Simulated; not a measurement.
# ZrS2: P on a S site, part 2 of 3

Aim: put P on a S site into a supercell of ZrS2 (P-3m1 host), relax it, and see where its spin, its levels and any extra charge sit.

DFT PBE, scalar-relativistic, plane waves, PAW.

## 3. Relaxing the defect cell


input.yaml, as its differences from that of step 2:

```diff
@@ -7,3 +7,3 @@
     - { symbol: Zr, position: [0.0, 0.0, 0.0] }
-    - { symbol: Zr, position: [0.0, 0.0, 0.5] }
+    - { symbol: Zr, position: [-0.0050958025, -0.006482772, 0.5007102965], spin: 0.5 }
     - { symbol: Zr, position: [0.0, 0.333333, 0.0] }
@@ -13,5 +13,5 @@
     - { symbol: Zr, position: [0.333333, 0.0, 0.0] }
-    - { symbol: Zr, position: [0.333333, 0.0, 0.5] }
+    - { symbol: Zr, position: [0.3380804163, 0.005170335, 0.5013200965], spin: 0.5 }
     - { symbol: Zr, position: [0.333333, 0.333333, 0.0] }
-    - { symbol: Zr, position: [0.333333, 0.333333, 0.5] }
+    - { symbol: Zr, position: [0.3388037363, 0.3383798176, 0.4945929991], spin: 0.5 }
     - { symbol: Zr, position: [0.333333, 0.666667, 0.0] }
@@ -24,3 +24,3 @@
     - { symbol: Zr, position: [0.666667, 0.666667, 0.5] }
-    - { symbol: S, position: [0.222222, 0.111111, 0.381045] }
+    - { symbol: P, position: [0.2226387735, 0.1114038553, 0.3850814183], spin: 0.5 }
     - { symbol: S, position: [0.222222, 0.111111, 0.881045] }
@@ -60,2 +60,4 @@
     - { symbol: S, position: [0.777778, 0.888889, 0.618955] }
+magnetization:
+  spin_polarized: true
 basis:
@@ -73,5 +75,10 @@
   stress: false
-  eigenvalues: true
+  eigenvalues: false
   bader: false
-  write_density: true
+  write_density: false
   volumetric_format: npy
+  populations: true
+relax:
+  adjacent_minimum: "off"
+  max_steps: 30
+  f_tol: 0.05
```

Started as:

```console
$ dft run input.yaml --threads 8 --pin off --max-ram 16384MiB --backend cpu --events-out ev --progress --plain --runs-dir out
```

Output:

```text
settings of this run that can trade accuracy for cost: output.eigenvalues: false. Do not mix this run's numbers with those of runs without the same settings; the input reference describes each key
Warning: RAYON_NUM_THREADS=8 ignored (pool sized by the plan → 8); use --threads N
Engine: dft, aarch64-unknown-linux-gnu
Pseudopotentials: kind: paw
Pseudopotential: Zr, paw, valence charge 12, recommended cutoff 420 eV (normal), Zr.paw
Pseudopotential: P, paw, valence charge 5, recommended cutoff 420 eV (normal), P.paw
Pseudopotential: S, paw, valence charge 6, recommended cutoff 420 eV (normal), S.paw
Functional definition: PBE
  parameter kappa = 0.804
  parameter beta = 0.06672455060314922
  exchange = pbe_x(kappa = kappa, mu = beta*pi^2/3)
  correlation = pbe_c(beta = beta)
Crystal: 54 atoms, lattice volume = 1283.204 Å³
Basis set: ecut = 420 eV, 25067 PW (Γ), exchange–correlation on 150×150×162 points (8 copies of the dense FFT grid, shifted against one another)
Bands: 271, of which v1, the nominal top of the filled ones, is band 216 counted from 1 (215 counted from 0)
Symmetry: 1 space group operations
Space group: P1 (ITA 1), of the structure as read, at distance tolerance 1.1e-4 Å
Magnetic group: BNS 1.1 (UNI 1), of the structure as read, at distance tolerance 1.1e-4 Å
k-points: 5 of 9 (time reversal used)
Non-local potential: Zr, projectors of the file, l = 0: 3, l = 1: 2, l = 2: 2, l = 3: 2
Non-local potential: P, projectors of the file, l = 0: 2, l = 1: 2, l = 2: 2
Non-local potential: S, projectors of the file, l = 0: 2, l = 1: 2, l = 2: 2
PAW form: soft (Blöchl's): semilocal exchange-correlation on the pseudo side does not see the compensation charge
PAW one-centre angular grid: Zr, 590 points (default); XC on 64 Gauss nodes
PAW one-centre angular grid: P, 110 points (default); XC on 64 Gauss nodes
PAW one-centre angular grid: S, 110 points (default); XC on 64 Gauss nodes
Starting moments: Σ|m| = 2 μB on 4 of 54 sites
Initial wavefunctions: pseudopotential atomic-orbital guess
Functional: x = pbe(κ = 0.804, μ = 0.2195149727645171), c = pbe(β = 0.06672455060314922)
SCF iter   1: F=—  HF=-107735.553966 eV  |F-HF|=—  |Δ(HF+E_count)|=         —  Δρ=2.35e-2 (↑2.23e-2 ↓2.35e-2)  dr2=9.06e1  dr2_m=7.10e-2  M=0.733 μB ∫|m|=1.112 μB  β_m=0.30  ethr=3.10e-3  ⟨swp⟩=6.4  Hψ=11044  notcnv=0  defer=4
Mixer restart at iter 1: flushing history
preconditioner: auto → Kerker (q_TF=auto, 2.275 Å⁻¹)  [metal: Δε(μ)=0.058 eV  Ē_g=6.794 eV  σ=0.050 eV  W_gap=0.48  n_scr=242 (ndim 8)  ℏωp=17.6 eV  f_vac=0.004  D(μ)=7.91/eV (n_scr^D=22)]
spin=Collinear: Kerker preconditioning applied to the charge; magnetization (m = ρ↑ − ρ↓) channel mixes plain (no charge-response kernel on spin).
SCF iter   2: F=—  HF=-107728.162040 eV  |F-HF|=—  |Δ(HF+E_count)|=    7.39e0  Δρ=1.67e-2 (↑1.59e-2 ↓1.67e-2)  dr2=4.95e1  dr2_m=4.27e-2  M=0.737 μB ∫|m|=1.037 μB  β_m=0.65  ethr=3.10e-3  ⟨swp⟩=2.5  Hψ=3803  notcnv=0  defer=469
preconditioner: auto → Resta (q_TF=auto, 2.275 Å⁻¹)  ε∞=7.4  [insulator: Δε(μ)=0.070 eV  Ē_g=6.948 eV  σ=0.050 eV  W_gap=0.60  n_scr=242 (ndim 8)  ℏωp=17.6 eV  f_vac=0.002  D(μ)=7.96/eV (n_scr^D=22)  ε∞_Penn≈7.4]
spin=Collinear: Resta preconditioning applied to the charge; magnetization (m = ρ↑ − ρ↓) channel mixes plain (no charge-response kernel on spin).
SCF iter   3: F=—  HF=-107718.616440 eV  |F-HF|=—  |Δ(HF+E_count)|=    9.55e0  Δρ=4.29e-3 (↑4.29e-3 ↓4.14e-3)  dr2=3.41e0  dr2_m=2.63e-3  M=0.785 μB ∫|m|=0.886 μB  β_m=0.70  ethr=3.10e-3  ⟨swp⟩=3.0  Hψ=4263  notcnv=0  defer=475
SCF iter   4: F=—  HF=-107718.147253 eV  |F-HF|=—  |Δ(HF+E_count)|=   4.69e-1  Δρ=2.17e-3 (↑2.17e-3 ↓2.05e-3)  dr2=4.43e-1  dr2_m=1.93e-3  M=0.896 μB ∫|m|=0.988 μB  β_m=0.85  ethr=7.90e-4  ⟨swp⟩=3.6  Hψ=4294  notcnv=0  defer=476
SCF iter   5: F=—  HF=-107718.272311 eV  |F-HF|=—  |Δ(HF+E_count)|=   1.25e-1  Δρ=7.96e-4 (↑5.84e-4 ↓7.96e-4)  dr2=5.30e-2  dr2_m=8.81e-4  M=0.977 μB ∫|m|=1.105 μB  β_m=0.93  ethr=1.03e-4  ⟨swp⟩=2.0  Hψ=3870  notcnv=0  defer=476
SCF iter   6: F=—  HF=-107718.297872 eV  |F-HF|=—  |Δ(HF+E_count)|=         —  Δρ=2.84e-4 (↑2.84e-4 ↓2.54e-4)  dr2=5.85e-3  dr2_m=6.65e-5  M=0.996 μB ∫|m|=1.143 μB  β_m=0.93  ethr=1.23e-5  ⟨swp⟩=2.5  Hψ=4122  notcnv=0  defer=476
SCF iter   7: F=—  HF=-107718.306445 eV  |F-HF|=—  |Δ(HF+E_count)|=   8.57e-3  Δρ=1.35e-4 (↑1.16e-4 ↓1.35e-4)  dr2=2.71e-3  dr2_m=1.15e-5  M=0.996 μB ∫|m|=1.148 μB  β_m=0.96  ethr=1.36e-6  ⟨swp⟩=2.4  Hψ=4144  notcnv=0  defer=476
SCF iter   8: F=—  HF=-107718.307103 eV  |F-HF|=—  |Δ(HF+E_count)|=   6.58e-4  Δρ=5.33e-5 (↑5.00e-5 ↓5.33e-5)  dr2=3.71e-4  dr2_m=8.51e-7  M=0.996 μB ∫|m|=1.149 μB  β_m=0.98  ethr=6.28e-7  ⟨swp⟩=2.1  Hψ=3802  notcnv=0  defer=476
SCF iter   9: F=—  HF=-107718.307293 eV  |F-HF|=—  |Δ(HF+E_count)|=   1.90e-4  Δρ=2.73e-5 (↑2.22e-5 ↓2.73e-5)  dr2=7.43e-5  dr2_m=4.28e-7  M=0.996 μB ∫|m|=1.149 μB  β_m=0.91  ethr=8.60e-8  ⟨swp⟩=2.4  Hψ=3847  notcnv=0  defer=476
SCF iter  10: F=-107718.307331 eV  HF=-107718.307332 eV  |F-HF|=9.87e-7  |Δ(HF+E_count)|=   3.92e-5  Δρ=1.21e-5 (↑8.17e-6 ↓1.21e-5)  dr2=1.54e-5  dr2_m=1.26e-7  M=0.996 μB ∫|m|=1.149 μB  ethr=1.45e-8  ⟨swp⟩=2.0  Hψ=7866  notcnv=0
SCF 1 converged in 10 iterations: F = -107718.307331 eV  dr2 = 1.54e-5
relax step   1: F+E_penalty+E_count = -107718.30733109 eV  Δ(F+E_penalty+E_count) = +0.000e0 eV  max|allowed force component| = 6.850e-1 eV/Å  Δτ_max = 0.0000 Å  (10 SCF iters, dr2 threshold 6.25e-5 eV, accepted)
[... 17 lines left out ...]
relax step   2: F+E_penalty+E_count = -107718.34921848 eV  Δ(F+E_penalty+E_count) = -4.189e-2 eV  max|allowed force component| = 5.084e-1 eV/Å  Δτ_max = 0.1938 Å  (9 SCF iters, dr2 threshold 2.93e-5 eV, accepted)
[... 12 lines left out ...]
relax step   3: F+E_penalty+E_count = -107718.38876351 eV  Δ(F+E_penalty+E_count) = -3.955e-2 eV  max|allowed force component| = 1.214e-1 eV/Å  Δτ_max = 0.1073 Å  (9 SCF iters, dr2 threshold 1.62e-5 eV, accepted)
[... 15 lines left out ...]
relax step   4: F+E_penalty+E_count = -107718.42777079 eV  Δ(F+E_penalty+E_count) = -3.901e-2 eV  max|allowed force component| = 3.268e-2 eV/Å  Δτ_max = 0.0609 Å  (12 SCF iters, accepted)
SCF converged after 12 iterations
Magnetization: 0.9693 μB (215.9847 up, 215.0153 down)
Absolute magnetization: 1.1193 μB (∫|ρ↑−ρ↓|, with the PAW one-centre terms)
Spin contamination: 0.0112 ħ² per cell (⟨S²⟩ above its minimum at these occupations)
Per-site moments (μB) at R_I (Å): [(-0.0006613450091803378, 1.0596265916572085), (0.001952813045671087, 1.0608557869057096), (-0.00017652512980759623, 1.0600135175794925), (-0.0024374339398865433, 1.0583536336204322), (-0.00015958849539743212, 1.0600246092269636), (-0.0024425884592883087, 1.057810337472324), (-0.0006571459242622997, 1.0596393668434636), (0.001965875692288253, 1.060308454138306), (-0.0006687345072565713, 1.059646471196538), (0.0022917699263866236, 1.0613553422985122), (-0.0006020927496276602, 1.060281096232129), (-0.0030248139432027363, 1.0577529732219797), (-0.0006042428965221239, 1.0601532729912084), (-0.0030157842585001437, 1.0591214251043637), (-0.0001814234054480298, 1.060204815303636), (-0.002446234462557086, 1.0581362911839676), (-0.0006059220813248194, 1.0600293430463423), (-0.003019935785943435, 1.0583109576209617), (0.21751321407111113, 1.0684538835585933), (0.007220176179022614, 1.0613573395188336), (0.017492562584726933, 1.0587088744398818), (0.008595690950434207, 1.059646471196538), (0.017589426943582856, 1.057810337472324), (0.008595298932760816, 1.0597647201795755), (0.017389871175146072, 1.0581362911839676), (0.00861791846313779, 1.0596393668434636), (0.017507268999897307, 1.0584265749758246), (0.008668878335775435, 1.0599260140347964), (0.004485583438108302, 1.0619140743281938), (0.0038702187669264207, 1.061350188609379), (0.01748303550139385, 1.0583536336204322), (0.008579953611945466, 1.0596265916572085), (0.004305451315563204, 1.060323474978295), (0.007534129740932815, 1.0603707442853911), (0.01766103137552712, 1.058162612572829), (0.008628164321812577, 1.0597906723716288), (0.013875864973496983, 1.0632128893069235), (0.044926408246244845, 1.0608557869057096), (0.005959625597465337, 1.0600135175794925), (0.004208090832723482, 1.0622415002347203), (0.014042701410443165, 1.0637726967361756), (0.04455404617805531, 1.0608812483988563), (0.013948437564617654, 1.0633810937808772), (0.04533161275170414, 1.060308454138306), (0.0049907915118267985, 1.0601543049748168), (0.030543908316520197, 1.0583109576209617), (0.004974161673265615, 1.0601532729912084), (0.030223081361221798, 1.0577529732219797), (0.005961332659718008, 1.060204815303636), (0.004223043622081125, 1.0625257223316869), (0.005993511956847504, 1.0602716474050002), (0.004251942334263935, 1.0618189729429588), (0.004966949786976468, 1.0600293430463423), (0.03024480807670028, 1.0586516278355262)]
Free energy (F): -107718.427771 eV
Harris-Foulkes:  -107718.427771 eV  (|F-HF|=6.06e-8)
Internal energy: -107718.419074 eV  (E = F + TS)
E sigma→0 (E₀):  -107718.423422 eV
Entropy (-TS):   -0.008697 eV (-0.161 meV/atom)
Fermi energy:    6.666493 eV
--- Per-component energies (eV) ---
  E_band       = -3208.424454
  E_kinetic    = 9787.255270
  E_local      = -24820.473092  (includes V_loc(G=0)·N_el)
  E_nonlocal   = 2428.609835
  E_hartree    = 8786.640408
  E_xc         = -6381.041676
  E_vxc        = -6569.179663  (∫ρ·V_xc dr)
  E_paw        = -74737.610543  (= ΣΔE_a)
  E_vpaw       = -1607.925922  (= ΣTr[D̂ρ^β])
  E_aug_tail   = 0.000494  (compensation charges beyond the density's cutoff)
  E_ewald      = -22781.799769
  E_smearing   = -0.008697  (= −TS)
  E_closure    = 0.000000  (closes the sum)
  Σ components = -107718.427771   (vs F -107718.427771, Δ=0.00e0)
--- Forces (eV/Å), atoms counted from 1 ---
  atom   1  Zr    -0.00105105    -0.00686859     0.00725280
  atom   2  Zr    -0.01388073    -0.01043237     0.00212528
  atom   3  Zr    -0.01246318     0.00505432     0.00059118
  atom   4  Zr     0.00723542    -0.00287182    -0.00533798
  atom   5  Zr    -0.00672358    -0.01269225     0.00424509
  atom   6  Zr    -0.01296616     0.00692241     0.00417112
  atom   7  Zr    -0.00120113    -0.00334880     0.01052405
  atom   8  Zr     0.00627136    -0.00269272     0.00539405
  atom   9  Zr     0.00286202     0.00413057     0.00511629
  atom  10  Zr     0.00344335     0.00964987     0.01063917
  atom  11  Zr    -0.00231103    -0.00326354     0.00004969
  atom  12  Zr     0.00776787    -0.00932953    -0.00482832
  atom  13  Zr     0.00246313     0.00464865    -0.00162227
  atom  14  Zr     0.00274685     0.00111123    -0.00028796
  atom  15  Zr     0.01024559     0.01033361     0.00358129
  atom  16  Zr    -0.01325426    -0.00030641     0.00210397
  atom  17  Zr     0.00810103    -0.00377219    -0.00134012
  atom  18  Zr     0.00598738    -0.00266659    -0.00884082
  atom  19  P      0.01047863     0.00195604     0.02551908
  atom  20  S      0.00017533    -0.00056437    -0.00499633
  atom  21  S     -0.01073359     0.00588532     0.00992683
  atom  22  S      0.00570986     0.00270990    -0.00483767
  atom  23  S      0.00178268    -0.00674229     0.00530669
  atom  24  S      0.01020362     0.00633122    -0.00558249
  atom  25  S      0.00774223     0.00260394    -0.00167775
  atom  26  S     -0.00129912    -0.01281264    -0.00664076
  atom  27  S      0.00603112     0.00451146     0.00666942
  atom  28  S     -0.00966994     0.00002629    -0.00478829
  atom  29  S     -0.00768018    -0.00060811     0.01322288
  atom  30  S     -0.00507200     0.00082476     0.00042798
  atom  31  S     -0.01339459     0.00138534     0.01658153
  atom  32  S      0.00089791    -0.00726715    -0.00502854
  atom  33  S      0.00535997    -0.00298299     0.01457894
  atom  34  S      0.00317190    -0.00237234    -0.00222199
  atom  35  S     -0.00547476    -0.01386203     0.01155380
  atom  36  S     -0.00583107     0.00697467    -0.00561571
  atom  37  S      0.01426356    -0.00661401    -0.02348615
  atom  38  S     -0.00194066     0.00366844    -0.00480931
  atom  39  S      0.01044375     0.00455026    -0.00900622
  atom  40  S      0.00618539     0.00190660     0.00313559
  atom  41  S      0.00448006     0.02576855    -0.03267655
  atom  42  S      0.00693347    -0.00042872    -0.00322632
  atom  43  S     -0.01982343    -0.01270085    -0.02067910
  atom  44  S      0.00898823     0.00271916     0.00604341
  atom  45  S     -0.00418840    -0.00062235    -0.00729777
  atom  46  S     -0.01091426     0.00684523     0.01017580
  atom  47  S     -0.00246244     0.00132071    -0.00721382
  atom  48  S     -0.00329669     0.00560157     0.01018748
  atom  49  S      0.00344690    -0.00736660    -0.00980782
  atom  50  S      0.00467608    -0.00203530     0.00476121
  atom  51  S     -0.00244576     0.00365253    -0.01297768
  atom  52  S      0.00329257     0.00084091     0.00113570
  atom  53  S      0.00283613     0.00673312    -0.00627213
  atom  54  S     -0.00613741    -0.00343968     0.00603767
  max |Σ_I F_I| component: 4.18e-5 eV/Å
--- Relaxed structure (4 steps of the walk, 4 accepted, 0 SCFs on fresh bases) ---
  F+E_penalty+E_count = -107718.42777079 eV   max|allowed force component| = 3.268e-2 eV/Å
  atoms:
    - { symbol: Zr, position: [-0.00026866343944453966, -7.100886092926335e-5, 0.0019477530232200819] }
    - { symbol: Zr, position: [0.0012491469342077277, 0.0006447920058931831, 0.496472102795874] }
    - { symbol: Zr, position: [-0.00020233874517114336, 0.3332896265087642, 0.0037737648709206136] }
    - { symbol: Zr, position: [0.000257064168120158, 0.3335909495536043, 0.4976535737150882] }
    - { symbol: Zr, position: [-0.00017940881602257486, 0.6666344364560157, 0.003851214322993737] }
    - { symbol: Zr, position: [0.00037319436202837286, 0.6666623809317099, 0.49747699343836244] }
    - { symbol: Zr, position: [0.33318737732933124, -4.634206241413769e-5, 0.0018754720936190524] }
    - { symbol: Zr, position: [0.33330931866809, 0.0005445226009397643, 0.4963648879963954] }
    - { symbol: Zr, position: [0.3331611124599976, 0.3333355073172192, 0.0018706116141197354] }
    - { symbol: Zr, position: [0.33334342662502525, 0.33290094192614644, 0.4957696132534051] }
    - { symbol: Zr, position: [0.33329997253574517, 0.6666997740062203, 0.0016441426947931533] }
    - { symbol: Zr, position: [0.3337159709959594, 0.6669582544792879, 0.49887154255409993] }
    - { symbol: Zr, position: [0.6663616866695441, -0.0002257912487459507, 0.0017305405513758092] }
    - { symbol: Zr, position: [0.6671747924698709, 0.0002339714498592839, 0.49855645606827315] }
    - { symbol: Zr, position: [0.6664999540533164, 0.33331966740402924, 0.0036621185427615733] }
    - { symbol: Zr, position: [0.6673036593591058, 0.3336413524220177, 0.49754221676632426] }
    - { symbol: Zr, position: [0.6663655487627913, 0.6666900698856016, 0.0017095366650985216] }
    - { symbol: Zr, position: [0.6672183439351838, 0.6669493023421904, 0.4989577191481547] }
    - { symbol: P, position: [0.22235446197857475, 0.11103367434357175, 0.37336018792586506] }
    - { symbol: S, position: [0.2219843105822249, 0.11101508737555353, 0.8826100133657911] }
    - { symbol: S, position: [0.2215242673679213, 0.445524172656849, 0.37817350866100957] }
    - { symbol: S, position: [0.22099030803949482, 0.44344334388457124, 0.8832396384136199] }
    - { symbol: S, position: [0.22163020898992383, 0.7761336960001411, 0.3783046088698189] }
    - { symbol: S, position: [0.22088840116348443, 0.7776030854586115, 0.883287608923507] }
    - { symbol: S, position: [0.5576593697373037, 0.11227168081188504, 0.37838424202760756] }
    - { symbol: S, position: [0.555464529430661, 0.11212669204479414, 0.8832453175489748] }
    - { symbol: S, position: [0.5579483838895609, 0.4456006511304467, 0.37821824863078957] }
    - { symbol: S, position: [0.5554950564836088, 0.44350787586728335, 0.883204138141439] }
    - { symbol: S, position: [0.5560904841297725, 0.777933713025996, 0.3791335711564093] }
    - { symbol: S, position: [0.555403470488414, 0.777727012235928, 0.8821354864740216] }
    - { symbol: S, position: [0.8886952539147454, 0.11240503576980315, 0.3782027345597522] }
    - { symbol: S, position: [0.8896214360131778, 0.11207514024608638, 0.8832971637284067] }
    - { symbol: S, position: [0.8892187408719333, 0.44466135878685487, 0.37823701650786157] }
    - { symbol: S, position: [0.8887356683011115, 0.44446679705541386, 0.884716583260381] }
    - { symbol: S, position: [0.8886734842391406, 0.7763522941635083, 0.37833271783523914] }
    - { symbol: S, position: [0.8896433806175219, 0.7776022533425823, 0.8833220263409622] }
    - { symbol: S, position: [0.11161626183881264, 0.22147732737277626, 0.12270451197642733] }
    - { symbol: S, position: [0.1120248286236902, 0.22223417737574164, 0.6163479005488096] }
    - { symbol: S, position: [0.11181656273055052, 0.5559255655584324, 0.1221162845761305] }
    - { symbol: S, position: [0.11095238103573177, 0.5554929950415334, 0.6178668859737277] }
    - { symbol: S, position: [0.11151565476053088, 0.8901127774896255, 0.1228434849846376] }
    - { symbol: S, position: [0.11175315649995754, 0.8896715956330237, 0.6164873106980425] }
    - { symbol: S, position: [0.4429954518293304, 0.22155316293463295, 0.12263357217074926] }
    - { symbol: S, position: [0.4438622676777586, 0.22207797930670245, 0.6161106357429087] }
    - { symbol: S, position: [0.4443734632323092, 0.5557287201426822, 0.12086386362850596] }
    - { symbol: S, position: [0.4449965973819374, 0.55577470222776, 0.6171789418010691] }
    - { symbol: S, position: [0.4443578585473664, 0.8886690136168764, 0.12087067899642452] }
    - { symbol: S, position: [0.4450783964129377, 0.888855778409073, 0.6172747154944602] }
    - { symbol: S, position: [0.7770731204196495, 0.22126990944969419, 0.12208882338332483] }
    - { symbol: S, position: [0.7783165403094889, 0.22287357573163796, 0.6177998254473396] }
    - { symbol: S, position: [0.7770159495806022, 0.5559134312601557, 0.12214721428698863] }
    - { symbol: S, position: [0.778415695715053, 0.5554590952739303, 0.6178908419344877] }
    - { symbol: S, position: [0.7772152775624002, 0.888614606609144, 0.12089835146718543] }
    - { symbol: S, position: [0.7779682848756362, 0.8890868511492837, 0.6174008948024412] }
--- Löwdin populations: 54 sites ---
  site symbol       q [e]    m [muB]
     0     Zr     11.1781    -0.0018
     1     Zr     11.2442    -0.0024
     2     Zr     11.1778    -0.0011
     3     Zr     11.1788    -0.0057
     4     Zr     11.1781    -0.0010
     5     Zr     11.1791    -0.0057
     6     Zr     11.1779    -0.0018
     7     Zr     11.2434    -0.0024
     8     Zr     11.1781    -0.0018
     9     Zr     11.2439    -0.0019
    10     Zr     11.1764    -0.0016
    11     Zr     11.1851    -0.0071
    12     Zr     11.1766    -0.0016
    13     Zr     11.1853    -0.0071
    14     Zr     11.1782    -0.0011
    15     Zr     11.1789    -0.0057
    16     Zr     11.1770    -0.0016
    17     Zr     11.1853    -0.0071
    18      P      5.2910     0.3618
    19      S      6.3384     0.0087
    20      S      6.3423     0.0235
    21      S      6.3374     0.0108
    22      S      6.3415     0.0237
    23      S      6.3374     0.0108
    24      S      6.3418     0.0234
    25      S      6.3374     0.0108
    26      S      6.3423     0.0236
    27      S      6.3375     0.0109
    28      S      6.3535     0.0055
    29      S      6.3407     0.0047
    30      S      6.3422     0.0235
    31      S      6.3375     0.0108
    32      S      6.3471     0.0054
    33      S      6.3331     0.0110
    34      S      6.3422     0.0238
    35      S      6.3375     0.0108
    36      S      6.3395     0.0160
    37      S      6.3343     0.0607
    38      S      6.3369     0.0079
    39      S      6.3533     0.0052
    40      S      6.3400     0.0162
    41      S      6.3345     0.0602
    42      S      6.3394     0.0161
    43      S      6.3341     0.0613
    44      S      6.3358     0.0066
    45      S      6.3430     0.0444
    46      S      6.3358     0.0065
    47      S      6.3430     0.0439
    48      S      6.3370     0.0079
    49      S      6.3533     0.0052
    50      S      6.3371     0.0079
    51      S      6.3536     0.0052
    52      S      6.3357     0.0065
    53      S      6.3432     0.0439
  spilling = 0.005492 (of n_electrons = 431.000000)
settings of this run that can trade accuracy for cost: output.eigenvalues: false. Do not mix this run's numbers with those of runs without the same settings; the input reference describes each key
```

Wall time 5.5 min (8 threads of Arm Neoverse V2, shared host); peak memory 11 GiB.

```tsv
step	energy from step 1 (eV)	largest force component (eV/Å)
1	0.000	0.685
2	-0.042	0.508
3	-0.081	0.121
4	-0.120	0.033
```

[end of part 2 of 3]
